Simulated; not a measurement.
This script for the DFT code, driven from Python starts 5 runs on Al2O3, space group R3m. What input does the engine get in each?

`kconv_al2o3.py`:
```python
"""k-point test for Al2O3."""

import argparse
import csv
import warnings

import dft as az
from pymatgen.core import Lattice, Structure
from pymatgen.io.ase import AseAtomsAdaptor

parser = argparse.ArgumentParser(description="k-point test for Al2O3.")
parser.add_argument("--occupations", required=True, help="how the bands are filled")
args = parser.parse_args()

warnings.simplefilter("ignore", az.DeckWarning)

pmg_structure = Structure(
    Lattice([(1.500843, 0.866512, 5.766714), (-1.500843, 0.866512, 5.766714), (0.0, -1.733025, 5.766714)]),
    ["Al", "Al", "O", "O", "O"],
    [
        (0.807061, 0.807061, 0.807061),
        (0.30674, 0.30674, 0.30674),
        (0.971827, 0.971827, 0.971827),
        (0.417876, 0.417876, 0.417876),
        (0.193495, 0.193495, 0.193495),
    ],
)
xtal = az.Crystal.from_ase(AseAtomsAdaptor.get_atoms(pmg_structure))

job = (
    xtal.calculation()
    .functional(az.Functional.PBESOL)
    .basis(35 * az.Ry)
    .occupations(args.occupations)  # no smearing
    .forces()  # eV per angstrom
    .stress()
)

rows = []
for value in [(4, 4, 4), (6, 6, 6), (8, 8, 8), (10, 10, 10), (12, 12, 12)]:
    summary = job.kpoints(*value).run(threads=1, pin="off").report
    rows.append((value, summary["free_energy_ev"] / len(summary["lattice"]["sites"]), summary["n_iterations"], sum(summary["stress_gpa"][i][i] for i in range(3)) / 3, max(abs(f) for row in summary["forces_ev_ang"] for f in row), summary["n_kpoints"]))

with open("kconv.csv", "w", newline="") as handle:
    writer = csv.writer(handle)
    writer.writerow(["mesh", "F/atom (eV)", "iterations", "P (GPa)", "max component (eV/A)", "k-points"])
    writer.writerows([round(v, 5) if isinstance(v, float) else v for v in row] for row in rows)

# the last row is the reference
for row in rows[:-1]:
    shift = 1000 * (row[1] - rows[-1][1])
    print(f"{row[0]}: {shift:+.2f} meV/atom" + ("  (within 2 meV)" if abs(shift) < 2 else ""))
```

Run 1:
```yaml
crystal:
  lattice:
    - [1.500843, 0.866512, 5.766714]
    - [-1.500843, 0.866512, 5.766714]
    - [0.0, -1.733025, 5.766714]
  atoms:
    - { symbol: Al, position: [0.807061, 0.807061, 0.807061] }
    - { symbol: Al, position: [0.30674000000000007, 0.30674000000000007, 0.30674000000000007] }
    - { symbol: O, position: [0.9718269999999999, 0.9718269999999999, 0.971827] }
    - { symbol: O, position: [0.417876, 0.417876, 0.41787599999999997] }
    - { symbol: O, position: [0.19349500000000003, 0.19349500000000003, 0.19349500000000003] }
basis:
  ecutwfc: 476.19925930478996
kpoints:
  mp_grid:
    grid: [4, 4, 4]
hamiltonian:
  xc: pbesol
scf:
  occupations:
    method: fixed
output:
  forces: true
  stress: true
```

Run 2, against run 1:
```diff
-    grid: [4, 4, 4]
+    grid: [6, 6, 6]
```

Run 3, against run 1:
```diff
-    grid: [4, 4, 4]
+    grid: [8, 8, 8]
```

Run 4, against run 1:
```diff
-    grid: [4, 4, 4]
+    grid: [10, 10, 10]
```

Run 5, against run 1:
```diff
-    grid: [4, 4, 4]
+    grid: [12, 12, 12]
```

Output of `python kconv_al2o3.py --occupations Fixed`:
```text
(4, 4, 4): +1.69 meV/atom  (within 2 meV)
(6, 6, 6): +0.04 meV/atom  (within 2 meV)
(8, 8, 8): +0.00 meV/atom  (within 2 meV)
(10, 10, 10): -0.00 meV/atom  (within 2 meV)
```

From 4×4×4 on it stays within 2 meV an atom of the value at 12×12×12; the first row (4×4×4) is off by 1.7 meV and the last but one by 0.00 meV. The pressure moves from 2.55 to 2.55 GPa.

Notes:
- Pressure is positive in compression.
- The structure comes from a database of computed cells and needn't be a stable or known phase.
- Shifts are counted from the finest mesh, which is itself no proven limit.
- Wall time of the script: 30 s on 1 thread of Intel(R) Xeon(R) Platinum 8259CL CPU @ 2.50GHz (Skylake/Cascade Lake), with other jobs on the host, peak memory 0.6 GiB.
